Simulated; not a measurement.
# LaSi2Ir2 (I4/mmm): cell relaxations under several functionals

A script is to give cell relaxations under several functionals; the system is LaSi2Ir2 (I4/mmm).

Program: the Python package of the program. The levels of theory stand in the script. These are calculated values, not measurements.

### Step 1. Starting point

Symmetry: I4/mmm, No. 139, tetragonal system. The conventional cell has a = 4.094 Å, b = 4.094 Å, c = 10.248 Å, α = 90.00°, β = 90.00°, γ = 90.00°. La (site symmetry 4/mmm) has 8 Si at 3.17 Å and 8 Ir at 3.28 Å as nearest neighbours. Si (site symmetry 4mm) has 4 Ir at 2.40 Å and 1 Si at 2.60 Å and 4 La at 3.17 Å as nearest neighbours. Around Ir (site symmetry -4m2) lie 4 Si at 2.40 Å.

No structure file is read: the coordinates are typed or built in the script.

### Step 2. Script

Input file run_lattice.py:

```python
# -*- coding: utf-8 -*-
from dataclasses import dataclass

import dft as az
import numpy as np


@dataclass
class Settings:
    kmesh: tuple[int, ...] = (10, 10, 10)
    filling: str = "fermi_dirac"
    fmax: float = 0.03


settings = Settings()

def edges_and_angles(cell):
    cell = np.asarray(cell)
    a, b, c = np.linalg.norm(cell, axis=1)
    cosines = cell[1] @ cell[2] / (b * c), cell[0] @ cell[2] / (a * c), cell[0] @ cell[1] / (a * b)
    return (a, b, c, *np.degrees(np.arccos(cosines)))

cell = (
    az.Lattice.from_parameters(4.094, 4.094, 10.248, alpha=90, beta=90, gamma=90)
    .space_group(139, hermann_mauguin="I4/mmm")
    .atom("La", [0.0, 0.0, 0.0])
    .atom("Si", [0.0, 0.0, 0.373])
    .atom("Ir", [0.0, 0.5, 0.25])
    .primitive()
)

base = (
    cell.calculation()
    .kpoints(*settings.kmesh)
    .occupations(settings.filling)
    .relax(cell=True, force_tolerance=settings.fmax)
)

levels = [("pbesol", "none"), ("r2scan", "rvv10"), ("lda", "none"), ("r2scan", "d4")]
print("level            a       b       c    alpha   beta  gamma  V/atom  steps")
for name, dispersion in levels:
    seen = []
    run = base.functional(name, dispersion=dispersion).session().plan()
    out = run.execute(on_event=lambda e: seen.append(e) if e["event"] == "relax_step" else None)
    cell = out.lattice.cell_ang
    label = name if dispersion == "none" else f"{name}+{dispersion}"
    print("{:13s} {:7.4f} {:7.4f} {:7.4f} {:6.2f} {:6.2f} {:6.2f}".format(label, *edges_and_angles(cell)), f"{abs(np.linalg.det(cell)) / len(out.lattice.sites):7.3f} {len(seen):5d}")
```

### Step 3. The run

Started as:

```
python run_lattice.py
```

What it wrote:

```text
level            a       b       c    alpha   beta  gamma  V/atom  steps
DeckWarning: basis.ecutwfc = 420 eV, auto-derived from the records' recommended cutoffs: set by La (normal level)
pbesol         5.8897  5.8897  5.8897 139.27 139.27  58.96  17.231     5
DeckWarning: basis.ecutwfc = 500 eV, auto-derived from the records' recommended cutoffs: set by La (their level for a meta-GGA)
r2scan+rvv10   5.9193  5.9193  5.9193 139.29 139.29  58.93  17.476     7
lda            5.8533  5.8533  5.8533 139.24 139.24  59.01  16.935     5
r2scan+d4      5.9119  5.9119  5.9119 139.23 139.23  59.02  17.453     7
```

(Warnings from the package without file and line.)

Run time: 6.5 min. Hardware: 1 thread of Intel Xeon Platinum 8488C (Sapphire Rapids), shared host; peak memory 1 GiB.

Lines on the test bed's own set-up are left out of the output.

A comment line of the script is reworded here; the code is as run.

### Step 4. The engine's runs

The 4 runs, in the order started:

```csv
run,functional,dispersion,energy (eV/atom),final volume (Å³/atom),pressure (GPa),SCF cycles in all,CPU time (s)
1,pbesol,none,-6201.5437,17.23,0.02,32,45
2,r2scan,rvv10,-6287.4144,17.48,0.00,41,180
3,lda,none,-6125.1253,16.94,-0.01,24,42
4,r2scan,d4,-6289.3737,17.45,0.00,41,120
```

Energies are free energies F = E - TS of the smeared occupations. Totals under unlike functionals or potentials can't be compared directly.

### Step 5. Path of the relaxation of run 1

Step by step:

```
step  E - E(step 1) (eV/cell)  largest force component (eV/Å)  pressure (GPa)  volume (Å³)
   1                   0.0000                          0.0826            0.73        85.88
   2                  -0.0005                          0.0130           -0.37        86.36
   3                  -0.0008                          0.0085           -0.02        86.18
   4                  -0.0008                          0.0090            0.02        86.15
   5                  -0.0009                          0.0090            0.02        86.15
```

Step 1 is the start. Step 5 repeats the geometry before it on a plane-wave basis chosen anew for that cell, so its energy need not be comparable with the rows above.

Lengths and angles in the start's conventional setting:

|  | before | after | change |
| --- | --- | --- | --- |
| a (Å) | 4.094 | 4.099 | +0.1 % |
| b (Å) | 4.094 | 4.099 | +0.1 % |
| c (Å) | 10.248 | 10.254 | +0.1 % |
| volume (Å³/atom) | 17.18 | 17.23 | +0.3 % |
| shortest distance (Å) | 2.404 | 2.408 | +0.2 % |
| space group (0.01 Å) | I4/mmm | I4/mmm | same |

The run keeps the 16 symmetry operations of the start, so it could not have lowered the symmetry.

### Step 6. How the relaxation of run 4 went

Relaxation path:

| step | energy from step 1 (eV/cell) | largest force component (eV/Å) | pressure (GPa) | volume (Å³) |
| --- | --- | --- | --- | --- |
| 1 | 0.0000 | 0.1020 | 2.61 | 85.88 |
| 2 | 0.0044 | 0.1488 | -2.10 | 88.35 |
| 3 | -0.0124 | 0.0208 | -0.10 | 87.27 |
| 4 | -0.0125 | 0.0180 | -0.05 | 87.26 |
| 5 | -0.0125 | 0.0134 | 0.06 | 87.24 |
| 6 | -0.0125 | 0.0000 | 0.00 | 87.27 |
| 7 | -0.0130 | 0.0000 | 0.00 | 87.27 |

Step 1 is the start. Step 7 repeats the geometry before it on a plane-wave basis chosen anew for that cell, so its energy need not be comparable with the rows above. Step 2 was tried and not accepted.

Lengths and angles in the start's conventional setting:

|  | before | after | change |
| --- | --- | --- | --- |
| a (Å) | 4.094 | 4.118 | +0.6 % |
| b (Å) | 4.094 | 4.118 | +0.6 % |
| c (Å) | 10.248 | 10.290 | +0.4 % |
| volume (Å³/atom) | 17.18 | 17.45 | +1.6 % |
| shortest distance (Å) | 2.404 | 2.410 | +0.2 % |
| space group (0.01 Å) | I4/mmm | I4/mmm | same |

The run keeps the 16 symmetry operations of the start, so it could not have lowered the symmetry.

### Step 7. Results

```
      quantity                                        value
 runs compared                                            4
relaxed volume  16.94 (lda) to 17.48 Å³/atom (r2scan rvv10)
```

In words: From smallest to largest: LDA (16.94 Å³ an atom, -1.4 % against the start), PBEsol (17.23 Å³ an atom, +0.3 % against the start), r2SCAN+D4 (17.45 Å³ an atom, +1.6 % against the start) and r2SCAN+RVV10 (17.48 Å³ an atom, +1.7 % against the start). The spread is 3.2 % in volume. In run 1, over 3 moves the cell grew by 0.3 % in volume, and the space group stayed I4/mmm. In run 4, over 4 moves the cell grew by 1.6 % in volume, and the space group stayed I4/mmm. Spin-orbit coupling, which matters for elements this heavy, is left out.
